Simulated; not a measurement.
Program: an electronic-structure code.

The input (input.yaml):

```yaml
accuracy: low
crystal:
  lattice:
    - [-14.365977, 0.0, 0.0]
    - [0.0, -8.460174, 0.0]
    - [-1.290017, 0.0, 7.275762]
  atoms:
    - { symbol: In, position: [0.103231, 0.35286011, 0.84897708] }
    - { symbol: In, position: [0.3340206, 0.19404829, -0.00862204] }
    - { symbol: Cu, position: [0.81916889, 0.23523854, 0.62851488] }
    - { symbol: Se, position: [0.53432511, 0.15232944, -0.00189039] }
    - { symbol: Se, position: [0.76877503, 0.23420086, 0.31454586] }
    - { symbol: Se, position: [0.2506989, 0.21770325, 0.69944987] }
    - { symbol: I, position: [0.98601927, 0.34720109, 0.54493777] }
    - { symbol: In, position: [0.65745974, 0.10815306, 0.61835674] }
    - { symbol: In, position: [0.82888221, 0.03023478, 0.06049933] }
    - { symbol: Cu, position: [0.51939202, -0.13947487, 0.15192944] }
    - { symbol: Se, position: [0.00939201, 0.09724175, 0.01912025] }
    - { symbol: Se, position: [0.33029021, -0.0019341, 0.26418988] }
    - { symbol: Se, position: [0.8005627, -0.0224919, 0.72445963] }
    - { symbol: I, position: [0.4346371, -0.09974722, 0.71426472] }
    - { symbol: In, position: [0.02379302, 0.86476923, 0.76820945] }
    - { symbol: In, position: [0.23824574, 0.73191722, 0.17343394] }
    - { symbol: Cu, position: [0.56276865, 0.79938233, 0.45399185] }
    - { symbol: Se, position: [0.43304288, 0.65451839, 0.08068612] }
    - { symbol: Se, position: [0.66951044, 0.8215575, 0.18015725] }
    - { symbol: Se, position: [0.18785063, 0.6703552, 0.86396974] }
    - { symbol: I, position: [1.02867466, 0.84461654, 0.37671849] }
    - { symbol: In, position: [0.58178749, 0.44906984, 1.08898669] }
    - { symbol: In, position: [0.80977148, 0.48352354, -0.02780747] }
    - { symbol: Cu, position: [0.34532093, 0.36617278, 0.51330382] }
    - { symbol: Se, position: [-0.03609983, 0.60680294, -0.00725247] }
    - { symbol: Se, position: [0.31634495, 0.44656159, 0.23087788] }
    - { symbol: Se, position: [0.68944293, 0.45451924, 0.73797966] }
    - { symbol: I, position: [0.50976758, 0.43824674, 0.5067943] }
basis:
  ecutwfc: 420.0
kpoints:
  mp_grid: { grid: [1, 1, 1] }
hamiltonian:
  xc: pbesol
scf:
  occupations: { method: fermi_dirac, width: 0.05 }
  lower_state_search: "off"
  max_iter: 89
md:
  timestep: 4.5
  n_steps: 25
  ensemble: nve
  temperature: 30000.0
  initial_velocities: maxwell_boltzmann
  seed: 426605
```

Run as:

```bash
$ dft run input.yaml --threads 4 --pin off --max-ram 10240MiB --backend cpu --events-out ev --progress --plain --runs-dir out
```

Q: What happens when this is run, and what is wrong with the input?

A: The starting temperature is far beyond what bonds survive. The program accepted the input, but its numbers aren't properties of this system. The run went to its last step.

```
md step     0: t =     0.00 fs  T = 30000.0 K  F+E_penalty+E_count = -165380.87035682 eV  E_kin = 104.700599 eV  conserved = -165276.16975769 eV  (17 SCF iters)
md step     1: t =     4.50 fs  T = 29826.6 K  F+E_penalty+E_count = -165380.24584968 eV  E_kin = 104.095389 eV  conserved = -165276.15046053 eV  (17 SCF iters)
md step     2: t =     9.00 fs  T = 29208.7 K  F+E_penalty+E_count = -165378.07540508 eV  E_kin = 101.938809 eV  conserved = -165276.13659651 eV  (11 SCF iters)
md step     3: t =    13.50 fs  T = 28210.8 K  F+E_penalty+E_count = -165374.58693238 eV  E_kin = 98.456109 eV  conserved = -165276.13082308 eV  (11 SCF iters)
md step     4: t =    18.00 fs  T = 26915.6 K  F+E_penalty+E_count = -165370.03612047 eV  E_kin = 93.936080 eV  conserved = -165276.10004088 eV  (13 SCF iters)
md step     5: t =    22.50 fs  T = 25546.7 K  F+E_penalty+E_count = -165365.16617845 eV  E_kin = 89.158477 eV  conserved = -165276.00770180 eV  (13 SCF iters)
md step     6: t =    27.00 fs  T = 24509.8 K  F+E_penalty+E_count = -165361.48899400 eV  E_kin = 85.539658 eV  conserved = -165275.94933615 eV  (14 SCF iters)
md step     7: t =    31.50 fs  T = 24024.5 K  F+E_penalty+E_count = -165359.89165842 eV  E_kin = 83.846053 eV  conserved = -165276.04560543 eV  (16 SCF iters)
md step     8: t =    36.00 fs  T = 23796.7 K  F+E_penalty+E_count = -165359.22362761 eV  E_kin = 83.050900 eV  conserved = -165276.17272723 eV  (19 SCF iters)
md step     9: t =    40.50 fs  T = 23400.3 K  F+E_penalty+E_count = -165357.85022487 eV  E_kin = 81.667607 eV  conserved = -165276.18261742 eV  (15 SCF iters)
md step    10: t =    45.00 fs  T = 22812.5 K  F+E_penalty+E_count = -165355.70611292 eV  E_kin = 79.616120 eV  conserved = -165276.08999315 eV  (17 SCF iters)
md step    11: t =    49.50 fs  T = 22432.5 K  F+E_penalty+E_count = -165354.26794846 eV  E_kin = 78.290031 eV  conserved = -165275.97791786 eV  (17 SCF iters)
md step    12: t =    54.00 fs  T = 22703.7 K  F+E_penalty+E_count = -165355.20671757 eV  E_kin = 79.236202 eV  conserved = -165275.97051552 eV  (17 SCF iters)
md step    13: t =    58.50 fs  T = 23597.6 K  F+E_penalty+E_count = -165358.46985697 eV  E_kin = 82.356003 eV  conserved = -165276.11385356 eV  (14 SCF iters)
md step    14: t =    63.00 fs  T = 24561.3 K  F+E_penalty+E_count = -165361.92966107 eV  E_kin = 85.719496 eV  conserved = -165276.21016525 eV  (16 SCF iters)
md step    15: t =    67.50 fs  T = 25104.1 K  F+E_penalty+E_count = -165363.82617192 eV  E_kin = 87.613807 eV  conserved = -165276.21236507 eV  (14 SCF iters)
md step    16: t =    72.00 fs  T = 25125.4 K  F+E_penalty+E_count = -165363.84182260 eV  E_kin = 87.688161 eV  conserved = -165276.15366143 eV  (12 SCF iters)
md step    17: t =    76.50 fs  T = 24813.4 K  F+E_penalty+E_count = -165362.67173104 eV  E_kin = 86.599107 eV  conserved = -165276.07262385 eV  (13 SCF iters)
md step    18: t =    81.00 fs  T = 24460.8 K  F+E_penalty+E_count = -165361.40756932 eV  E_kin = 85.368714 eV  conserved = -165276.03885482 eV  (14 SCF iters)
md step    19: t =    85.50 fs  T = 24215.0 K  F+E_penalty+E_count = -165360.57950788 eV  E_kin = 84.510680 eV  conserved = -165276.06882812 eV  (13 SCF iters)
md step    20: t =    90.00 fs  T = 23982.3 K  F+E_penalty+E_count = -165359.83139939 eV  E_kin = 83.698586 eV  conserved = -165276.13281339 eV  (12 SCF iters)
md step    21: t =    94.50 fs  T = 23540.0 K  F+E_penalty+E_count = -165358.36945889 eV  E_kin = 82.155169 eV  conserved = -165276.21428984 eV  (12 SCF iters)
md step    22: t =    99.00 fs  T = 22680.0 K  F+E_penalty+E_count = -165355.36312620 eV  E_kin = 79.153762 eV  conserved = -165276.20936429 eV  (13 SCF iters)
md step    23: t =   103.50 fs  T = 21630.3 K  F+E_penalty+E_count = -165351.49332572 eV  E_kin = 75.490338 eV  conserved = -165276.00298794 eV  (13 SCF iters)
md step    24: t =   108.00 fs  T = 21177.5 K  F+E_penalty+E_count = -165349.78538248 eV  E_kin = 73.909725 eV  conserved = -165275.87565732 eV  (16 SCF iters)
md step    25: t =   112.50 fs  T = 21752.2 K  F+E_penalty+E_count = -165351.93633645 eV  E_kin = 75.915462 eV  conserved = -165276.02087416 eV  (17 SCF iters)
```

Cost: the PBEsol dynamics run behind this (28 atoms in its input) took 3.8 min on 4 threads of Arm Neoverse V1, with a peak memory of 1.2 GiB. The host was shared with other jobs. The program was a development build.
